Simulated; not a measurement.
# AlGeH₅ (singlet): B2PLYP, RKS PBE0, RPA-PBE over a scan of the distance Ge1–Al2, cc-pVDZ, part 2 of 3

Gaussian basis; cc-pVDZ, all electrons in the functionals, frozen cores in the correlation of double hybrids and RPA. The steps go on from the part before.

## Step 13: RKS PBE0, 3.438 Å

Contents of in.yaml:

```yaml
crystal:
  periodic: [false, false, false]
  atoms:
    - {symbol: Ge, position_ang: [0.000000, 0.000885, 0.951161]}
    - {symbol: Al, position_ang: [0.000000, 0.001060, -2.486839]}
    - {symbol: H, position_ang: [0.000000, 1.409011, 1.576095]}
    - {symbol: H, position_ang: [1.232737, -0.738765, 1.512232]}
    - {symbol: H, position_ang: [-1.232737, -0.738765, 1.512232]}
    - {symbol: H, position_ang: [0.000000, 1.358210, -3.310868]}
    - {symbol: H, position_ang: [0.000000, -1.381879, -3.267597]}
basis:
  gaussian: {orbitals: cc-pVDZ}
hamiltonian: {xc: {name: PBE0}}
```

On the command line:

```bash
dft run in.yaml --threads 1 --pin off --events-out ev --progress --plain --max-ram 2393MiB
```

What it wrote, shortened:

```text
Functional definition: PBE0
  name "PBE0"
  cite "Adamo & Barone, J. Chem. Phys. 110, 6158 (1999) doi:10.1063/1.478522"
  cite "Perdew, Burke & Ernzerhof, Phys. Rev. Lett. 77, 3865 (1996) doi:10.1103/PhysRevLett.77.3865"
  parent pbe
[...]
721 factors; integrals over basis functions are off by at most 1.0e-3 eV
[...]
mean field -63183.10481390 eV, -2321.9362748641 hartree, gradient 1.2e-5 eV, S^2 0.000000; 0 other end points of the search recorded, 0 dependent functions left out
reference -63183.10484854 eV, -2321.9362761373 hartree; 25, 25 occupied and 45, 45 virtual orbitals, 721 factors
Total energy: -63183.10484854 eV, -2321.9362761373 hartree
```

Run time: 0.84 s. Hardware: 1 thread of AMD EPYC 9R45, shared host.

## Step 14: RKS PBE0, 4.053 Å

Contents of in.yaml:

```yaml
crystal:
  periodic: [false, false, false]
  atoms:
    - {symbol: Ge, position_ang: [0.000000, 0.000877, 1.121553]}
    - {symbol: Al, position_ang: [0.000000, 0.001083, -2.931447]}
    - {symbol: H, position_ang: [0.000000, 1.409003, 1.746487]}
    - {symbol: H, position_ang: [1.232737, -0.738773, 1.682624]}
    - {symbol: H, position_ang: [-1.232737, -0.738773, 1.682624]}
    - {symbol: H, position_ang: [0.000000, 1.358233, -3.755476]}
    - {symbol: H, position_ang: [0.000000, -1.381856, -3.712205]}
basis:
  gaussian: {orbitals: cc-pVDZ}
hamiltonian: {xc: {name: PBE0}}
```

The command is unchanged.

What it wrote, shortened:

```text
Functional definition: PBE0
  name "PBE0"
  cite "Adamo & Barone, J. Chem. Phys. 110, 6158 (1999) doi:10.1063/1.478522"
  cite "Perdew, Burke & Ernzerhof, Phys. Rev. Lett. 77, 3865 (1996) doi:10.1103/PhysRevLett.77.3865"
  parent pbe
[...]
721 factors; integrals over basis functions are off by at most 1.1e-3 eV
[...]
mean field -63182.06445132 eV, -2321.8980422444 hartree, gradient 9.7e-6 eV, S^2 0.000000; 0 other end points of the search recorded, 0 dependent functions left out
reference -63182.06448713 eV, -2321.8980435605 hartree; 25, 25 occupied and 45, 45 virtual orbitals, 721 factors
Total energy: -63182.06448713 eV, -2321.8980435605 hartree
```

Run time: 0.84 s. Hardware: 1 thread of AMD EPYC 9R45, shared host.

## Step 15: RKS PBE0, 4.687 Å

Contents of in.yaml:

```yaml
crystal:
  periodic: [false, false, false]
  atoms:
    - {symbol: Ge, position_ang: [0.000000, 0.000868, 1.297209]}
    - {symbol: Al, position_ang: [0.000000, 0.001106, -3.389791]}
    - {symbol: H, position_ang: [0.000000, 1.408994, 1.922143]}
    - {symbol: H, position_ang: [1.232737, -0.738782, 1.858280]}
    - {symbol: H, position_ang: [-1.232737, -0.738782, 1.858280]}
    - {symbol: H, position_ang: [0.000000, 1.358256, -4.213820]}
    - {symbol: H, position_ang: [0.000000, -1.381833, -4.170549]}
basis:
  gaussian: {orbitals: cc-pVDZ}
hamiltonian: {xc: {name: PBE0}}
```

Same command.

What it wrote, shortened:

```text
Functional definition: PBE0
  name "PBE0"
  cite "Adamo & Barone, J. Chem. Phys. 110, 6158 (1999) doi:10.1063/1.478522"
  cite "Perdew, Burke & Ernzerhof, Phys. Rev. Lett. 77, 3865 (1996) doi:10.1103/PhysRevLett.77.3865"
  parent pbe
[...]
721 factors; integrals over basis functions are off by at most 1.1e-3 eV
[...]
mean field -63181.31508489 eV, -2321.8705035361 hartree, gradient 6.1e-5 eV, S^2 0.000000; 0 other end points of the search recorded, 0 dependent functions left out
reference -63181.31512240 eV, -2321.8705049148 hartree; 25, 25 occupied and 45, 45 virtual orbitals, 721 factors
Total energy: -63181.31512240 eV, -2321.8705049148 hartree
```

It took 0.81 s on 1 thread of AMD EPYC 9R45, shared host.

## Step 16: RKS PBE0, 5.478 Å

Contents of in.yaml:

```yaml
crystal:
  periodic: [false, false, false]
  atoms:
    - {symbol: Ge, position_ang: [0.000000, 0.000857, 1.516363]}
    - {symbol: Al, position_ang: [0.000000, 0.001135, -3.961637]}
    - {symbol: H, position_ang: [0.000000, 1.408983, 2.141297]}
    - {symbol: H, position_ang: [1.232737, -0.738793, 2.077434]}
    - {symbol: H, position_ang: [-1.232737, -0.738793, 2.077434]}
    - {symbol: H, position_ang: [0.000000, 1.358285, -4.785666]}
    - {symbol: H, position_ang: [0.000000, -1.381804, -4.742395]}
basis:
  gaussian: {orbitals: cc-pVDZ}
hamiltonian: {xc: {name: PBE0}}
```

Same command.

What it wrote, shortened:

```text
Functional definition: PBE0
  name "PBE0"
  cite "Adamo & Barone, J. Chem. Phys. 110, 6158 (1999) doi:10.1063/1.478522"
  cite "Perdew, Burke & Ernzerhof, Phys. Rev. Lett. 77, 3865 (1996) doi:10.1103/PhysRevLett.77.3865"
  parent pbe
[...]
721 factors; integrals over basis functions are off by at most 1.1e-3 eV
[...]
mean field -63180.74875668 eV, -2321.8496913582 hartree, gradient 2.3e-5 eV, S^2 0.000000; 0 other end points of the search recorded, 0 dependent functions left out
reference -63180.74879643 eV, -2321.8496928191 hartree; 25, 25 occupied and 45, 45 virtual orbitals, 721 factors
Total energy: -63180.74879643 eV, -2321.8496928191 hartree
```

It took 0.78 s on 1 thread of AMD EPYC 9R45, shared host.

## Step 17: RKS PBE0, 6.667 Å

Contents of in.yaml:

```yaml
crystal:
  periodic: [false, false, false]
  atoms:
    - {symbol: Ge, position_ang: [0.000000, 0.000840, 1.845787]}
    - {symbol: Al, position_ang: [0.000000, 0.001179, -4.821213]}
    - {symbol: H, position_ang: [0.000000, 1.408966, 2.470721]}
    - {symbol: H, position_ang: [1.232737, -0.738810, 2.406858]}
    - {symbol: H, position_ang: [-1.232737, -0.738810, 2.406858]}
    - {symbol: H, position_ang: [0.000000, 1.358329, -5.645242]}
    - {symbol: H, position_ang: [0.000000, -1.381760, -5.601971]}
basis:
  gaussian: {orbitals: cc-pVDZ}
hamiltonian: {xc: {name: PBE0}}
```

The command is unchanged.

What it wrote, shortened:

```text
Functional definition: PBE0
  name "PBE0"
  cite "Adamo & Barone, J. Chem. Phys. 110, 6158 (1999) doi:10.1063/1.478522"
  cite "Perdew, Burke & Ernzerhof, Phys. Rev. Lett. 77, 3865 (1996) doi:10.1103/PhysRevLett.77.3865"
  parent pbe
[...]
721 factors; integrals over basis functions are off by at most 1.1e-3 eV
[...]
mean field -63180.35598767 eV, -2321.8352573633 hartree, gradient 3.1e-5 eV, S^2 0.000000; 0 other end points of the search recorded, 0 dependent functions left out
reference -63180.35602816 eV, -2321.8352588513 hartree; 25, 25 occupied and 45, 45 virtual orbitals, 721 factors
Total energy: -63180.35602816 eV, -2321.8352588513 hartree
```

It took 0.84 s on 1 thread of AMD EPYC 9R45, shared host.

## Step 18: RKS PBE0, 8.244 Å

Contents of in.yaml:

```yaml
crystal:
  periodic: [false, false, false]
  atoms:
    - {symbol: Ge, position_ang: [0.000000, 0.013672, 3.512816]}
    - {symbol: Al, position_ang: [0.000000, 0.014091, -4.731184]}
    - {symbol: H, position_ang: [0.000000, 1.421798, 4.137750]}
    - {symbol: H, position_ang: [1.232737, -0.725978, 4.073887]}
    - {symbol: H, position_ang: [-1.232737, -0.725978, 4.073887]}
    - {symbol: H, position_ang: [0.000000, 1.371241, -5.555213]}
    - {symbol: H, position_ang: [0.000000, -1.368848, -5.511942]}
basis:
  gaussian: {orbitals: cc-pVDZ}
hamiltonian: {xc: {name: PBE0}}
```

The command is unchanged.

What it wrote, shortened:

```text
Functional definition: PBE0
  name "PBE0"
  cite "Adamo & Barone, J. Chem. Phys. 110, 6158 (1999) doi:10.1063/1.478522"
  cite "Perdew, Burke & Ernzerhof, Phys. Rev. Lett. 77, 3865 (1996) doi:10.1103/PhysRevLett.77.3865"
  parent pbe
[...]
721 factors; integrals over basis functions are off by at most 1.1e-3 eV
[...]
mean field -63180.18388660 eV, -2321.8289327658 hartree, gradient 7.1e-5 eV, S^2 0.000000; 2 other end points of the search recorded, 0 dependent functions left out
reference -63180.18392940 eV, -2321.8289343386 hartree; 25, 25 occupied and 45, 45 virtual orbitals, 721 factors
Total energy: -63180.18392940 eV, -2321.8289343386 hartree
```

It took 1.2 s on 1 thread of AMD EPYC 9R45, shared host.

## Step 19: RPA-PBE, 1.938 Å

Contents of in.yaml:

```yaml
crystal:
  periodic: [false, false, false]
  atoms:
    - {symbol: Ge, position_ang: [0.000000, 0.000907, 0.535572]}
    - {symbol: Al, position_ang: [0.000000, 0.001005, -1.402428]}
    - {symbol: H, position_ang: [0.000000, 1.409033, 1.160506]}
    - {symbol: H, position_ang: [1.232737, -0.738743, 1.096643]}
    - {symbol: H, position_ang: [-1.232737, -0.738743, 1.096643]}
    - {symbol: H, position_ang: [0.000000, 1.358155, -2.226457]}
    - {symbol: H, position_ang: [0.000000, -1.381934, -2.183186]}
basis:
  gaussian: {orbitals: cc-pVDZ}
hamiltonian: {xc: {name: PBE}}
correlation: {method: rpa, electrons: outside_noble_gas}
```

Launched as before.

What it wrote, shortened:

```text
Functional definition: PBE
  name "PBE"
  cite "Perdew, Burke & Ernzerhof, Phys. Rev. Lett. 77, 3865 (1996) doi:10.1103/PhysRevLett.77.3865"
  parent pbe
[...]
719 factors; integrals over basis functions are off by at most 8.8e-4 eV
[...]
mean field -63179.82962972 eV, -2321.8159140655 hartree, gradient 4.0e-6 eV, S^2 0.000000; 0 other end points of the search recorded, 0 dependent functions left out
19 core orbitals not correlated: weight in the atoms' cores, before any rotation towards them, 0.998 or more for the frozen orbitals, at most 0.001 for the correlated occupied ones
reference -63130.57081912 eV, -2320.0056861650 hartree; 6, 6 occupied and 45, 45 virtual orbitals, 719 factors
Total energy: -63140.70699052 eV, -2320.3781835931 hartree
```

It took 1.1 s on 1 thread of AMD EPYC 9R45, shared host.

## Step 20: RPA-PBE, 2.286 Å

Contents of in.yaml:

```yaml
crystal:
  periodic: [false, false, false]
  atoms:
    - {symbol: Ge, position_ang: [0.000000, 0.000902, 0.631988]}
    - {symbol: Al, position_ang: [0.000000, 0.001018, -1.654012]}
    - {symbol: H, position_ang: [0.000000, 1.409028, 1.256922]}
    - {symbol: H, position_ang: [1.232737, -0.738748, 1.193059]}
    - {symbol: H, position_ang: [-1.232737, -0.738748, 1.193059]}
    - {symbol: H, position_ang: [0.000000, 1.358168, -2.478041]}
    - {symbol: H, position_ang: [0.000000, -1.381921, -2.434770]}
basis:
  gaussian: {orbitals: cc-pVDZ}
hamiltonian: {xc: {name: PBE}}
correlation: {method: rpa, electrons: outside_noble_gas}
```

Same command.

What it wrote, shortened:

```text
Functional definition: PBE
  name "PBE"
  cite "Perdew, Burke & Ernzerhof, Phys. Rev. Lett. 77, 3865 (1996) doi:10.1103/PhysRevLett.77.3865"
  parent pbe
[...]
721 factors; integrals over basis functions are off by at most 9.5e-4 eV
[...]
mean field -63181.95465716 eV, -2321.8940073834 hartree, gradient 1.8e-6 eV, S^2 0.000000; 0 other end points of the search recorded, 0 dependent functions left out
19 core orbitals not correlated: weight in the atoms' cores, before any rotation towards them, 0.998 or more for the frozen orbitals, at most 0.001 for the correlated occupied ones
reference -63133.07342322 eV, -2320.0976551694 hartree; 6, 6 occupied and 45, 45 virtual orbitals, 721 factors
Total energy: -63143.15943474 eV, -2320.4683092561 hartree
```

It took 0.99 s on 1 thread of AMD EPYC 9R45, shared host.

## Step 21: RPA-PBE, 2.479 Å

Contents of in.yaml:

```yaml
crystal:
  periodic: [false, false, false]
  atoms:
    - {symbol: Ge, position_ang: [0.000000, 0.000899, 0.685381]}
    - {symbol: Al, position_ang: [0.000000, 0.001025, -1.793332]}
    - {symbol: H, position_ang: [0.000000, 1.409025, 1.310315]}
    - {symbol: H, position_ang: [1.232737, -0.738751, 1.246452]}
    - {symbol: H, position_ang: [-1.232737, -0.738751, 1.246452]}
    - {symbol: H, position_ang: [0.000000, 1.358175, -2.617361]}
    - {symbol: H, position_ang: [0.000000, -1.381914, -2.574090]}
basis:
  gaussian: {orbitals: cc-pVDZ}
hamiltonian: {xc: {name: PBE}}
correlation: {method: rpa, electrons: outside_noble_gas}
```

The command is unchanged.

What it wrote, shortened:

```text
Functional definition: PBE
  name "PBE"
  cite "Perdew, Burke & Ernzerhof, Phys. Rev. Lett. 77, 3865 (1996) doi:10.1103/PhysRevLett.77.3865"
  parent pbe
[...]
721 factors; integrals over basis functions are off by at most 9.8e-4 eV
[...]
mean field -63182.16100546 eV, -2321.9015905436 hartree, gradient 2.0e-6 eV, S^2 0.000000; 0 other end points of the search recorded, 0 dependent functions left out
19 core orbitals not correlated: weight in the atoms' cores, before any rotation towards them, 0.998 or more for the frozen orbitals, at most 0.001 for the correlated occupied ones
reference -63133.35527016 eV, -2320.1080128533 hartree; 6, 6 occupied and 45, 45 virtual orbitals, 721 factors
Total energy: -63143.44754899 eV, -2320.4788972594 hartree
```

Run time: 1.1 s. Hardware: 1 thread of AMD EPYC 9R45, shared host.

## Step 22: RPA-PBE, 2.690 Å

Contents of in.yaml:

```yaml
crystal:
  periodic: [false, false, false]
  atoms:
    - {symbol: Ge, position_ang: [0.000000, 0.000896, 0.743920]}
    - {symbol: Al, position_ang: [0.000000, 0.001033, -1.946080]}
    - {symbol: H, position_ang: [0.000000, 1.409022, 1.368854]}
    - {symbol: H, position_ang: [1.232737, -0.738754, 1.304991]}
    - {symbol: H, position_ang: [-1.232737, -0.738754, 1.304991]}
    - {symbol: H, position_ang: [0.000000, 1.358183, -2.770109]}
    - {symbol: H, position_ang: [0.000000, -1.381906, -2.726838]}
basis:
  gaussian: {orbitals: cc-pVDZ}
hamiltonian: {xc: {name: PBE}}
correlation: {method: rpa, electrons: outside_noble_gas}
```

The command is unchanged.

What it wrote, shortened:

```text
Functional definition: PBE
  name "PBE"
  cite "Perdew, Burke & Ernzerhof, Phys. Rev. Lett. 77, 3865 (1996) doi:10.1103/PhysRevLett.77.3865"
  parent pbe
[...]
721 factors; integrals over basis functions are off by at most 1.0e-3 eV
[...]
mean field -63182.04622533 eV, -2321.8973724518 hartree, gradient 2.5e-6 eV, S^2 0.000000; 0 other end points of the search recorded, 0 dependent functions left out
19 core orbitals not correlated: weight in the atoms' cores, before any rotation towards them, 0.998 or more for the frozen orbitals, at most 0.001 for the correlated occupied ones
reference -63133.25103462 eV, -2320.1041822678 hartree; 6, 6 occupied and 45, 45 virtual orbitals, 721 factors
Total energy: -63143.37222891 eV, -2320.4761292975 hartree
```

Wall time 1 s (1 thread of AMD EPYC 9R45, shared host).

From 2.479 Å: +1.7 kcal/mol.

## Step 23: RPA-PBE, 2.982 Å

Contents of in.yaml:

```yaml
crystal:
  periodic: [false, false, false]
  atoms:
    - {symbol: Ge, position_ang: [0.000000, 0.000892, 0.824822]}
    - {symbol: Al, position_ang: [0.000000, 0.001043, -2.157178]}
    - {symbol: H, position_ang: [0.000000, 1.409018, 1.449756]}
    - {symbol: H, position_ang: [1.232737, -0.738758, 1.385893]}
    - {symbol: H, position_ang: [-1.232737, -0.738758, 1.385893]}
    - {symbol: H, position_ang: [0.000000, 1.358193, -2.981207]}
    - {symbol: H, position_ang: [0.000000, -1.381896, -2.937936]}
basis:
  gaussian: {orbitals: cc-pVDZ}
hamiltonian: {xc: {name: PBE}}
correlation: {method: rpa, electrons: outside_noble_gas}
```

Launched as before.

What it wrote, shortened:

```text
Functional definition: PBE
  name "PBE"
  cite "Perdew, Burke & Ernzerhof, Phys. Rev. Lett. 77, 3865 (1996) doi:10.1103/PhysRevLett.77.3865"
  parent pbe
[...]
721 factors; integrals over basis functions are off by at most 1.0e-3 eV
[...]
mean field -63181.62488051 eV, -2321.8818883154 hartree, gradient 4.0e-6 eV, S^2 0.000000; 0 other end points of the search recorded, 0 dependent functions left out
19 core orbitals not correlated: weight in the atoms' cores, before any rotation towards them, 0.998 or more for the frozen orbitals, at most 0.001 for the correlated occupied ones
reference -63132.76310614 eV, -2320.0862512269 hartree; 6, 6 occupied and 45, 45 virtual orbitals, 721 factors
Total energy: -63142.95901300 eV, -2320.4609438930 hartree
```

Run time: 0.99 s. Hardware: 1 thread of AMD EPYC 9R45, shared host.

From 2.479 Å: +11.3 kcal/mol.

## Step 24: RPA-PBE, 3.438 Å

Contents of in.yaml:

```yaml
crystal:
  periodic: [false, false, false]
  atoms:
    - {symbol: Ge, position_ang: [0.000000, 0.000885, 0.951161]}
    - {symbol: Al, position_ang: [0.000000, 0.001060, -2.486839]}
    - {symbol: H, position_ang: [0.000000, 1.409011, 1.576095]}
    - {symbol: H, position_ang: [1.232737, -0.738765, 1.512232]}
    - {symbol: H, position_ang: [-1.232737, -0.738765, 1.512232]}
    - {symbol: H, position_ang: [0.000000, 1.358210, -3.310868]}
    - {symbol: H, position_ang: [0.000000, -1.381879, -3.267597]}
basis:
  gaussian: {orbitals: cc-pVDZ}
magnetization: {spin_polarized: true, initial_magnetization: 0}
hamiltonian: {xc: {name: PBE}}
correlation: {method: rpa, electrons: outside_noble_gas}
```

The command is unchanged.

What it wrote, shortened:

```text
Functional definition: PBE
  name "PBE"
  cite "Perdew, Burke & Ernzerhof, Phys. Rev. Lett. 77, 3865 (1996) doi:10.1103/PhysRevLett.77.3865"
  parent pbe
[...]
721 factors; integrals over basis functions are off by at most 1.0e-3 eV
[...]
mean field -63180.82240621 eV, -2321.8523979287 hartree, gradient 9.9e-6 eV, S^2 0.000000; 2 other end points of the search recorded, 0 dependent functions left out
19 core orbitals not correlated: weight in the atoms' cores, before any rotation towards them, 0.998 or more for the frozen orbitals, at most 0.001 for the correlated occupied ones
reference -63131.74946451 eV, -2320.0490005842 hartree; 6, 6 occupied and 45, 45 virtual orbitals, 721 factors
Total energy: -63142.14064725 eV, -2320.4308695064 hartree
```

Run time: 1.5 s. Hardware: 1 thread of AMD EPYC 9R45, shared host.

From the report: ⟨S²⟩ of the determinant 0.000 (pure singlet: 0.00).

From 2.479 Å: +30.1 kcal/mol.

## Step 25: RPA-PBE, 4.053 Å

Contents of in.yaml:

```yaml
crystal:
  periodic: [false, false, false]
  atoms:
    - {symbol: Ge, position_ang: [0.000000, 0.000877, 1.121553]}
    - {symbol: Al, position_ang: [0.000000, 0.001083, -2.931447]}
    - {symbol: H, position_ang: [0.000000, 1.409003, 1.746487]}
    - {symbol: H, position_ang: [1.232737, -0.738773, 1.682624]}
    - {symbol: H, position_ang: [-1.232737, -0.738773, 1.682624]}
    - {symbol: H, position_ang: [0.000000, 1.358233, -3.755476]}
    - {symbol: H, position_ang: [0.000000, -1.381856, -3.712205]}
basis:
  gaussian: {orbitals: cc-pVDZ}
magnetization: {spin_polarized: true, initial_magnetization: 0}
hamiltonian: {xc: {name: PBE}}
correlation: {method: rpa, electrons: outside_noble_gas}
```

Same command.

What it wrote, shortened:

```text
Functional definition: PBE
  name "PBE"
  cite "Perdew, Burke & Ernzerhof, Phys. Rev. Lett. 77, 3865 (1996) doi:10.1103/PhysRevLett.77.3865"
  parent pbe
[...]
721 factors; integrals over basis functions are off by at most 1.1e-3 eV
[...]
mean field -63179.90804715 eV, -2321.8187958531 hartree, gradient 3.8e-7 eV, S^2 0.000000; 4 other end points of the search recorded, 0 dependent functions left out
19 core orbitals not correlated: weight in the atoms' cores, before any rotation towards them, 0.998 or more for the frozen orbitals, at most 0.001 for the correlated occupied ones
reference -63130.45229385 eV, -2320.0013304415 hartree; 6, 6 occupied and 45, 45 virtual orbitals, 721 factors
Total energy: -63141.23642958 eV, -2320.3976401199 hartree
```

Wall time 2.8 s (1 thread of AMD EPYC 9R45, shared host).

From the report: ⟨S²⟩ of the determinant 0.000 (pure singlet: 0.00).

From 2.479 Å: +51.0 kcal/mol.

## Step 26: RPA-PBE, 4.687 Å

Contents of in.yaml:

```yaml
crystal:
  periodic: [false, false, false]
  atoms:
    - {symbol: Ge, position_ang: [0.000000, 0.000868, 1.297209]}
    - {symbol: Al, position_ang: [0.000000, 0.001106, -3.389791]}
    - {symbol: H, position_ang: [0.000000, 1.408994, 1.922143]}
    - {symbol: H, position_ang: [1.232737, -0.738782, 1.858280]}
    - {symbol: H, position_ang: [-1.232737, -0.738782, 1.858280]}
    - {symbol: H, position_ang: [0.000000, 1.358256, -4.213820]}
    - {symbol: H, position_ang: [0.000000, -1.381833, -4.170549]}
basis:
  gaussian: {orbitals: cc-pVDZ}
magnetization: {spin_polarized: true, initial_magnetization: 0}
hamiltonian: {xc: {name: PBE}}
correlation: {method: rpa, electrons: outside_noble_gas}
```

Same command.

What it wrote, shortened:

```text
Functional definition: PBE
  name "PBE"
  cite "Perdew, Burke & Ernzerhof, Phys. Rev. Lett. 77, 3865 (1996) doi:10.1103/PhysRevLett.77.3865"
  parent pbe
[...]
721 factors; integrals over basis functions are off by at most 1.1e-3 eV
[...]
mean field -63179.42592265 eV, -2321.8010781045 hartree, gradient 2.9e-6 eV, S^2 0.675120; 3 other end points of the search recorded, 0 dependent functions left out
19 core orbitals not correlated: weight in the atoms' cores, before any rotation towards them, 0.998 or more for the frozen orbitals, at most 0.001 for the correlated occupied ones
reference -63130.82734803 eV, -2320.0151134284 hartree; 6, 6 occupied and 45, 45 virtual orbitals, 721 factors
Total energy: -63140.75989326 eV, -2320.3801277331 hartree
```

It took 3.3 s on 1 thread of AMD EPYC 9R45, shared host.

From the report: ⟨S²⟩ of the determinant 0.675 (pure singlet: 0.00). The determinant is far from a pure spin state, so its energy mixes those of several spin states (harmless only where they are near-degenerate, as at dissociation).

From 2.479 Å: +62.0 kcal/mol.

[end of part 2 of 3]
